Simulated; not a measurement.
# TiO: In on a Ti site

Aim: put In on a Ti site into a supercell of TiO (P-62m host), relax it, and see where its spin, its levels and any extra charge sit.

Program: an electronic-structure code. Level of theory: DFT PBE, scalar-relativistic, plane waves, PAW. These are calculated values, not measurements.

### 1 The system as given

The structure is hexagonal, space group P-62m (No. 189). The conventional cell has a = 4.989 Å, b = 4.989 Å, c = 2.873 Å, α = 90.00°, β = 90.00°, γ = 120.00°. Ti (site symmetry -6) is surrounded by 6 O at 2.10 Å. Ti (site symmetry -62m) is surrounded by 3 O at 1.97 Å. O (site symmetry m2m) is surrounded by 5 Ti at 1.97 to 2.10 Å.

Coordinates:

```cif
data_structure
_symmetry_space_group_name_H-M 'P-62m'
_symmetry_Int_Tables_number 189
_cell_length_a 4.9891
_cell_length_b 4.9891
_cell_length_c 2.8733
_cell_angle_alpha 90.000
_cell_angle_beta 90.000
_cell_angle_gamma 120.000
_cell_volume 61.94
loop_
_atom_site_label
_atom_site_type_symbol
_atom_site_symmetry_multiplicity
_atom_site_Wyckoff_symbol
_atom_site_fract_x
_atom_site_fract_y
_atom_site_fract_z
_atom_site_occupancy
Ti1 Ti 2 d 0.33333 0.66667 0.50000 1
Ti2 Ti 1 a 0.00000 0.00000 0.00000 1
O1 O 3 f 0.00000 0.60556 0.00000 1
```

The runs take a perfect supercell of 54 atoms; the defect goes to fractional position (0.000, 0.333, 0.167).

### 2 The perfect supercell

Contents of input.yaml:

```yaml
crystal:
  lattice:
    - [7.483632, 4.320677, 0.0]
    - [-7.483632, 4.320677, 0.0]
    - [0.0, 0.0, 8.61994]
  atoms:
    - { symbol: Ti, position: [0.0, 0.333333, 0.166667] }
    - { symbol: Ti, position: [0.0, 0.333333, 0.5] }
    - { symbol: Ti, position: [0.0, 0.333333, 0.833333] }
    - { symbol: Ti, position: [0.333333, 0.0, 0.166667] }
    - { symbol: Ti, position: [0.333333, 0.0, 0.5] }
    - { symbol: Ti, position: [0.333333, 0.0, 0.833333] }
    - { symbol: Ti, position: [0.666667, 0.666667, 0.166667] }
    - { symbol: Ti, position: [0.666667, 0.666667, 0.5] }
    - { symbol: Ti, position: [0.666667, 0.666667, 0.833333] }
    - { symbol: Ti, position: [0.0, 0.666667, 0.166667] }
    - { symbol: Ti, position: [0.0, 0.666667, 0.5] }
    - { symbol: Ti, position: [0.0, 0.666667, 0.833333] }
    - { symbol: Ti, position: [0.333333, 0.333333, 0.166667] }
    - { symbol: Ti, position: [0.333333, 0.333333, 0.5] }
    - { symbol: Ti, position: [0.333333, 0.333333, 0.833333] }
    - { symbol: Ti, position: [0.666667, 0.0, 0.166667] }
    - { symbol: Ti, position: [0.666667, 0.0, 0.5] }
    - { symbol: Ti, position: [0.666667, 0.0, 0.833333] }
    - { symbol: Ti, position: [0.0, 0.0, 0.0] }
    - { symbol: Ti, position: [0.0, 0.0, 0.333333] }
    - { symbol: Ti, position: [0.0, 0.0, 0.666667] }
    - { symbol: Ti, position: [0.333333, 0.666667, 0.0] }
    - { symbol: Ti, position: [0.333333, 0.666667, 0.333333] }
    - { symbol: Ti, position: [0.333333, 0.666667, 0.666667] }
    - { symbol: Ti, position: [0.666667, 0.333333, 0.0] }
    - { symbol: Ti, position: [0.666667, 0.333333, 0.333333] }
    - { symbol: Ti, position: [0.666667, 0.333333, 0.666667] }
    - { symbol: O, position: [0.070373, 0.535186, 0.0] }
    - { symbol: O, position: [0.070373, 0.535186, 0.333333] }
    - { symbol: O, position: [0.070373, 0.535186, 0.666667] }
    - { symbol: O, position: [0.403706, 0.201853, 0.0] }
    - { symbol: O, position: [0.403706, 0.201853, 0.333333] }
    - { symbol: O, position: [0.403706, 0.201853, 0.666667] }
    - { symbol: O, position: [0.737039, 0.86852, 0.0] }
    - { symbol: O, position: [0.737039, 0.86852, 0.333333] }
    - { symbol: O, position: [0.737039, 0.86852, 0.666667] }
    - { symbol: O, position: [0.13148, 0.86852, 0.0] }
    - { symbol: O, position: [0.13148, 0.86852, 0.333333] }
    - { symbol: O, position: [0.13148, 0.86852, 0.666667] }
    - { symbol: O, position: [0.464814, 0.535186, 0.0] }
    - { symbol: O, position: [0.464814, 0.535186, 0.333333] }
    - { symbol: O, position: [0.464814, 0.535186, 0.666667] }
    - { symbol: O, position: [0.798147, 0.201853, 0.0] }
    - { symbol: O, position: [0.798147, 0.201853, 0.333333] }
    - { symbol: O, position: [0.798147, 0.201853, 0.666667] }
    - { symbol: O, position: [0.13148, 0.262961, 0.0] }
    - { symbol: O, position: [0.13148, 0.262961, 0.333333] }
    - { symbol: O, position: [0.13148, 0.262961, 0.666667] }
    - { symbol: O, position: [0.464814, 0.929627, 0.0] }
    - { symbol: O, position: [0.464814, 0.929627, 0.333333] }
    - { symbol: O, position: [0.464814, 0.929627, 0.666667] }
    - { symbol: O, position: [0.798147, 0.596294, 0.0] }
    - { symbol: O, position: [0.798147, 0.596294, 0.333333] }
    - { symbol: O, position: [0.798147, 0.596294, 0.666667] }
basis:
  ecutwfc: 420
  fft_grid_basis: typed
kpoints:
  mp_grid: { grid: [3, 3, 2] }
hamiltonian:
  xc: pbe
  pseudopotentials: { kind: paw }
scf:
  occupations: { method: gaussian, width: 0.05 }
output:
  forces: true
  stress: false
  eigenvalues: true
  bader: false
  write_density: true
  volumetric_format: npy
```

Launch:

```console
$ dft run input.yaml --threads 8 --pin off --max-ram 16384MiB --backend cpu --events-out ev --progress --plain --runs-dir out
```

Log (excerpt; [...] marks lines left out):

```text
Warning: the atoms were moved onto the symmetric positions of the space group found under crystal.symmetry.tolerance 1.0e-5 (fractional; no operation is sought that the atoms, as they stand in a round, miss by more than twice it, and no atom is moved by as much as it), and the run uses [...]
Warning: RAYON_NUM_THREADS=8 ignored (pool sized by the plan → 8); use --threads N
[...]
Pseudopotentials: kind: paw
Pseudopotential: Ti, paw, valence charge 12, recommended cutoff 420 eV (normal), Ti.paw
Pseudopotential: O, paw, valence charge 6, recommended cutoff 420 eV (normal), O.paw
Functional definition: PBE
[...]
Crystal: 54 atoms, lattice volume = 557.440 Å³
Basis set: ecut = 420 eV, 10907 PW (Γ), exchange–correlation on 120×120×120 points (8 copies of the dense FFT grid, shifted against one another)
[...]
SCF iter   8: F=-82883.236883 eV  HF=-82883.236883 eV  |F-HF|=2.04e-10  |Δ(HF+E_count)|=   3.91e-9  Δρ=9.72e-7  dr2=3.88e-9  ethr=2.06e-11  ⟨swp⟩=3.8  Hψ=4659  notcnv=0
[...]
SCF converged after 8 iterations
Free energy (F): -82883.236883 eV
[...]
E sigma→0 (E₀):  -82883.227965 eV
Entropy (-TS):   -0.017836 eV (-0.330 meV/atom)
Fermi energy:    16.112045 eV
[...]
--- Forces (eV/Å), atoms counted from 1 ---
  atom   1  Ti     0.00000000    -0.00000000     0.00000000
  atom   2  Ti     0.00000000    -0.00000000     0.00000000
  atom   3  Ti     0.00000000    -0.00000000     0.00000000
  atom   4  Ti     0.00000000     0.00000000     0.00000000
  atom   5  Ti     0.00000000     0.00000000     0.00000000
  atom   6  Ti     0.00000000     0.00000000     0.00000000
  atom   7  Ti     0.00000000    -0.00000000     0.00000000
  atom   8  Ti     0.00000000     0.00000000     0.00000000
[...]
--- Band table (eV; the first three rows and the last of 6) ---
[...]
```

Wall time 8.8 s (8 threads of Intel Xeon 6975P-C (Granite Rapids), shared host); peak memory 4.1 GiB.

### 3 Relaxing the defect cell

Atoms within 3.2 Å of the site are nudged at random by about 0.03 Å, and the nearest get small starting moments, so that symmetry and spin can break.

Edit input.yaml of step 2 so:

```diff
@@ -6,5 +6,5 @@
   atoms:
-    - { symbol: Ti, position: [0.0, 0.333333, 0.166667] }
-    - { symbol: Ti, position: [0.0, 0.333333, 0.5] }
-    - { symbol: Ti, position: [0.0, 0.333333, 0.833333] }
+    - { symbol: In, position: [-0.0008778837, 0.3330555676, 0.1650919147], spin: 0.5 }
+    - { symbol: Ti, position: [-0.0014528074, 0.3326385016, 0.497373446] }
+    - { symbol: Ti, position: [0.0012300429, 0.3324843028, 0.8347990033] }
     - { symbol: Ti, position: [0.333333, 0.0, 0.166667] }
@@ -15,9 +15,9 @@
     - { symbol: Ti, position: [0.666667, 0.666667, 0.833333] }
-    - { symbol: Ti, position: [0.0, 0.666667, 0.166667] }
+    - { symbol: Ti, position: [-0.0013418464, 0.6696846555, 0.1690754119] }
     - { symbol: Ti, position: [0.0, 0.666667, 0.5] }
     - { symbol: Ti, position: [0.0, 0.666667, 0.833333] }
-    - { symbol: Ti, position: [0.333333, 0.333333, 0.166667] }
+    - { symbol: Ti, position: [0.3320652571, 0.3340182978, 0.1670838135] }
     - { symbol: Ti, position: [0.333333, 0.333333, 0.5] }
     - { symbol: Ti, position: [0.333333, 0.333333, 0.833333] }
-    - { symbol: Ti, position: [0.666667, 0.0, 0.166667] }
+    - { symbol: Ti, position: [0.6680976337, 0.0056949314, 0.1690918265] }
     - { symbol: Ti, position: [0.666667, 0.0, 0.5] }
@@ -33,4 +33,4 @@
     - { symbol: Ti, position: [0.666667, 0.333333, 0.666667] }
-    - { symbol: O, position: [0.070373, 0.535186, 0.0] }
-    - { symbol: O, position: [0.070373, 0.535186, 0.333333] }
+    - { symbol: O, position: [0.0654751712, 0.5338107585, -0.0029251361], spin: 0.5 }
+    - { symbol: O, position: [0.063957802, 0.5303706751, 0.3301667316], spin: 0.5 }
     - { symbol: O, position: [0.070373, 0.535186, 0.666667] }
@@ -48,7 +48,7 @@
     - { symbol: O, position: [0.464814, 0.535186, 0.666667] }
-    - { symbol: O, position: [0.798147, 0.201853, 0.0] }
-    - { symbol: O, position: [0.798147, 0.201853, 0.333333] }
+    - { symbol: O, position: [0.7950109381, 0.2014990223, 0.0012866908], spin: 0.5 }
+    - { symbol: O, position: [0.7962130614, 0.2051483899, 0.3320277648], spin: 0.5 }
     - { symbol: O, position: [0.798147, 0.201853, 0.666667] }
-    - { symbol: O, position: [0.13148, 0.262961, 0.0] }
-    - { symbol: O, position: [0.13148, 0.262961, 0.333333] }
+    - { symbol: O, position: [0.1273450001, 0.2670745864, 0.0007463597], spin: 0.5 }
+    - { symbol: O, position: [0.1314264065, 0.2609782036, 0.337180644], spin: 0.5 }
     - { symbol: O, position: [0.13148, 0.262961, 0.666667] }
@@ -60,2 +60,4 @@
     - { symbol: O, position: [0.798147, 0.596294, 0.666667] }
+magnetization:
+  spin_polarized: true
 basis:
@@ -73,5 +75,10 @@
   stress: false
-  eigenvalues: true
+  eigenvalues: false
   bader: false
-  write_density: true
+  write_density: false
   volumetric_format: npy
+  populations: true
+relax:
+  adjacent_minimum: "off"
+  max_steps: 30
+  f_tol: 0.05
```

Launch:

```console
$ dft run input.yaml --threads 8 --pin off --max-ram 16384MiB --backend cpu --events-out ev --progress --plain --runs-dir out
```

Log:

```text
settings of this run that can trade accuracy for cost: output.eigenvalues: false. Do not mix this run's numbers with those of runs without the same settings; the input reference describes each key
Warning: RAYON_NUM_THREADS=8 ignored (pool sized by the plan → 8); use --threads N
Engine: dft, x86_64-unknown-linux-gnu
[... 1 set-up line as earlier in the session ...]
Pseudopotential: In, paw, valence charge 13, recommended cutoff 420 eV (normal), In.paw
[... 3 set-up lines as earlier in the session ...]
  parameter kappa = 0.804
  parameter beta = 0.06672455060314922
  exchange = pbe_x(kappa = kappa, mu = beta*pi^2/3)
  correlation = pbe_c(beta = beta)
Crystal: 54 atoms, lattice volume = 557.440 Å³
Basis set: ecut = 420 eV, 10907 PW (Γ), exchange–correlation on 120×120×120 points (8 copies of the dense FFT grid, shifted against one another)
Bands: 300, of which v1, the nominal top of the filled ones, is band 244 counted from 1 (243 counted from 0)
Symmetry: 1 space group operations
Space group: P1 (ITA 1), of the structure as read, at distance tolerance 8.2e-5 Å
Magnetic group: BNS 1.1 (UNI 1), of the structure as read, at distance tolerance 8.2e-5 Å
k-points: 10 of 18 (time reversal used)
Non-local potential: In, projectors of the file, l = 0: 2, l = 1: 2, l = 2: 2, l = 3: 2
Non-local potential: Ti, projectors of the file, l = 0: 3, l = 1: 2, l = 2: 3, l = 3: 1
Non-local potential: O, projectors of the file, l = 0: 2, l = 1: 2, l = 2: 1
PAW form: soft (Blöchl's): semilocal exchange-correlation on the pseudo side does not see the compensation charge
PAW one-centre angular grid: In, 590 points (default); XC on 64 Gauss nodes
PAW one-centre angular grid: Ti, 590 points (default); XC on 64 Gauss nodes
PAW one-centre angular grid: O, 110 points (default); XC on 64 Gauss nodes
Initial density: superposition of atomic densities (chi_scale 0.1, normalization cell, long waves kept (reshape's long-wave potential 0.04 eV rms))
Starting moments: Σ|m| = 3.5 μB on 7 of 54 sites
Initial wavefunctions: pseudopotential atomic-orbital guess
Functional: x = pbe(κ = 0.804, μ = 0.2195149727645171), c = pbe(β = 0.06672455060314922)
SCF iter   1: F=—  HF=-85980.048810 eV  |F-HF|=—  |Δ(HF+E_count)|=         —  Δρ=6.35e-2 (↑6.35e-2 ↓5.60e-2)  dr2=1.24e2  dr2_m=7.98e-1  M=0.182 μB ∫|m|=1.018 μB  β_m=0.30  ethr=3.10e-3  ⟨swp⟩=5.3  Hψ=22679  notcnv=0
Mixer restart at iter 1: flushing history
preconditioner: auto → Kerker (q_TF=auto, 2.668 Å⁻¹)  [metal: Δε(μ)=0.019 eV  Ē_g=9.054 eV  σ=0.050 eV  W_gap=0.21  n_scr=198 (ndim 8)  ℏωp=26.3 eV  f_vac=0.000  D(μ)=9.14/eV (n_scr^D=58)]
spin=Collinear: Kerker preconditioning applied to the charge; magnetization (m = ρ↑ − ρ↓) channel mixes plain (no charge-response kernel on spin).
SCF iter   2: F=—  HF=-85965.901118 eV  |F-HF|=—  |Δ(HF+E_count)|=    1.41e1  Δρ=2.75e-2 (↑2.75e-2 ↓2.34e-2)  dr2=1.47e1  dr2_m=4.97e-1  M=0.214 μB ∫|m|=0.693 μB  β_m=0.32  ethr=3.10e-3  ⟨swp⟩=3.0  Hψ=12505  notcnv=0  defer=956
SCF iter   3: F=—  HF=-85967.985379 eV  |F-HF|=—  |Δ(HF+E_count)|=    2.08e0  Δρ=1.61e-2 (↑1.61e-2 ↓1.57e-2)  dr2=7.19e0  dr2_m=2.87e-1  M=0.207 μB ∫|m|=0.532 μB  β_m=0.47  ethr=3.03e-3  ⟨swp⟩=2.4  Hψ=7071  notcnv=0  defer=977
SCF iter   4: F=—  HF=-85973.937031 eV  |F-HF|=—  |Δ(HF+E_count)|=    5.95e0  Δρ=8.74e-3 (↑7.67e-3 ↓8.74e-3)  dr2=1.57e0  dr2_m=5.31e-2  M=0.097 μB ∫|m|=0.278 μB  β_m=0.56  ethr=1.48e-3  ⟨swp⟩=2.6  Hψ=8317  notcnv=0  defer=977
SCF iter   5: F=—  HF=-85974.814518 eV  |F-HF|=—  |Δ(HF+E_count)|=   8.77e-1  Δρ=3.22e-3 (↑3.22e-3 ↓3.14e-3)  dr2=2.81e-1  dr2_m=5.52e-4  M=0.021 μB ∫|m|=0.091 μB  β_m=0.59  ethr=3.23e-4  ⟨swp⟩=3.5  Hψ=9966  notcnv=0  defer=983
SCF iter   6: F=—  HF=-85974.837336 eV  |F-HF|=—  |Δ(HF+E_count)|=         —  Δρ=2.33e-3 (↑2.25e-3 ↓2.33e-3)  dr2=1.64e-1  dr2_m=3.71e-4  M=0.015 μB ∫|m|=0.057 μB  β_m=0.59  ethr=5.77e-5  ⟨swp⟩=2.0  Hψ=6684  notcnv=0  defer=983
[... 126 lines left out ...]
    - { symbol: Ti, position: [0.6670755123990636, 0.3357555617387994, 0.6666845537081179] }
    - { symbol: O, position: [0.07300314599949673, 0.5459297614016394, -0.019477767105340042] }
    - { symbol: O, position: [0.07299009484341171, 0.5459004922581958, 0.35284927828231355] }
    - { symbol: O, position: [0.07172477075687628, 0.5388574401638344, 0.666697513522517] }
    - { symbol: O, position: [0.4049687984061773, 0.20196288642423843, -0.00028127855501562654] }
    - { symbol: O, position: [0.40497004032390577, 0.20196711007807427, 0.3336474563059097] }
    - { symbol: O, position: [0.4061812376284305, 0.20155052823490727, 0.6666813890315088] }
    - { symbol: O, position: [0.7362298249823814, 0.8683093080351324, 0.0008209045038325508] }
    - { symbol: O, position: [0.7362310994845744, 0.8683123072956103, 0.3325477607939407] }
    - { symbol: O, position: [0.7344423440152275, 0.866373598229143, 0.6666830435104028] }
    - { symbol: O, position: [0.1310559881488822, 0.8703276632691199, -0.0002843809791111966] }
    - { symbol: O, position: [0.13105446395716047, 0.8703219161658973, 0.33365025794841335] }
    - { symbol: O, position: [0.13147544469761308, 0.8719563212067446, 0.6666817170968944] }
    - { symbol: O, position: [0.4647232750879896, 0.5352579989580151, 0.0008236041534250022] }
    - { symbol: O, position: [0.4647209362143665, 0.5352619356259253, 0.3325488079929056] }
    - { symbol: O, position: [0.4666617783710147, 0.5354089648097181, 0.6666866232868481] }
    - { symbol: O, position: [0.7871053437342967, 0.19440937875598485, -0.019484622038135304] }
    - { symbol: O, position: [0.7871303060283836, 0.19441289327202488, 0.35285086238060187] }
    - { symbol: O, position: [0.7941724575158116, 0.2002069067988656, 0.6666894499691419] }
    - { symbol: O, position: [0.13863225946843405, 0.2600225600000106, -0.019493821212075928] }
    - { symbol: O, position: [0.13861830651208085, 0.2600284632553011, 0.3528696951600869] }
    - { symbol: O, position: [0.13282933288780968, 0.2612973276350669, 0.6666790087470332] }
    - { symbol: O, position: [0.46269881241809563, 0.9280575939566252, -0.00027607416102503257] }
    - { symbol: O, position: [0.4627017577393344, 0.9280566088101998, 0.33364942793294444] }
    - { symbol: O, position: [0.4610675032599427, 0.9268457906558045, 0.6666852597660291] }
    - { symbol: O, position: [0.7977714053213467, 0.5967986140090156, 0.0008179788879512783] }
    - { symbol: O, position: [0.7977710189203956, 0.5967958478403911, 0.33254863709219334] }
    - { symbol: O, position: [0.7976187429661596, 0.5985816120631167, 0.6666809756205322] }
--- Löwdin populations: 54 sites ---
  site symbol       q [e]    m [muB]
     0     In     12.6846    -0.0000
     1     Ti     11.1611     0.0000
     2     Ti     11.1612     0.0000
     3     Ti     11.2028    -0.0000
     4     Ti     11.2062     0.0000
     5     Ti     11.2062     0.0000
     6     Ti     11.1887    -0.0000
     7     Ti     11.2103     0.0000
     8     Ti     11.2104     0.0000
     9     Ti     11.1903     0.0000
    10     Ti     11.1914    -0.0000
    11     Ti     11.1914    -0.0000
    12     Ti     11.1904     0.0000
    13     Ti     11.1914    -0.0000
    14     Ti     11.1914    -0.0000
    15     Ti     11.1903     0.0000
    16     Ti     11.1914    -0.0000
    17     Ti     11.1914    -0.0000
    18     Ti     11.3408    -0.0000
    19     Ti     11.3408    -0.0000
    20     Ti     11.3816     0.0000
    21     Ti     11.3408    -0.0000
    22     Ti     11.3408    -0.0000
    23     Ti     11.3816     0.0000
    24     Ti     11.3408    -0.0000
    25     Ti     11.3408    -0.0000
    26     Ti     11.3816     0.0000
    27      O      6.6406     0.0000
    28      O      6.6407     0.0000
    29      O      6.6302    -0.0000
    30      O      6.6375    -0.0000
    31      O      6.6375    -0.0000
    32      O      6.6318    -0.0000
    33      O      6.6411     0.0000
    34      O      6.6411    -0.0000
    35      O      6.6367     0.0000
    36      O      6.6375    -0.0000
    37      O      6.6375    -0.0000
    38      O      6.6318    -0.0000
    39      O      6.6411    -0.0000
    40      O      6.6411    -0.0000
    41      O      6.6367     0.0000
    42      O      6.6406     0.0000
    43      O      6.6407     0.0000
    44      O      6.6302    -0.0000
    45      O      6.6406     0.0000
    46      O      6.6407     0.0000
    47      O      6.6302    -0.0000
    48      O      6.6375     0.0000
    49      O      6.6375    -0.0000
    50      O      6.6318    -0.0000
    51      O      6.6411     0.0000
    52      O      6.6411    -0.0000
    53      O      6.6367     0.0000
  spilling = 0.005436 (of n_electrons = 487.000000)
settings of this run that can trade accuracy for cost: output.eigenvalues: false. Do not mix this run's numbers with those of runs without the same settings; the input reference describes each key
```

It took 3.2 min on 8 threads of Intel Xeon 6975P-C (Granite Rapids), shared host; peak memory 6.9 GiB.

```tsv
step	energy from step 1 (eV)	largest force component (eV/Å)
1	0.000	2.111
2	-0.754	0.955
3	-1.121	0.254
4	-1.147	0.078
5	-1.147	0.005
```

(Continued in part 2 of 3.)
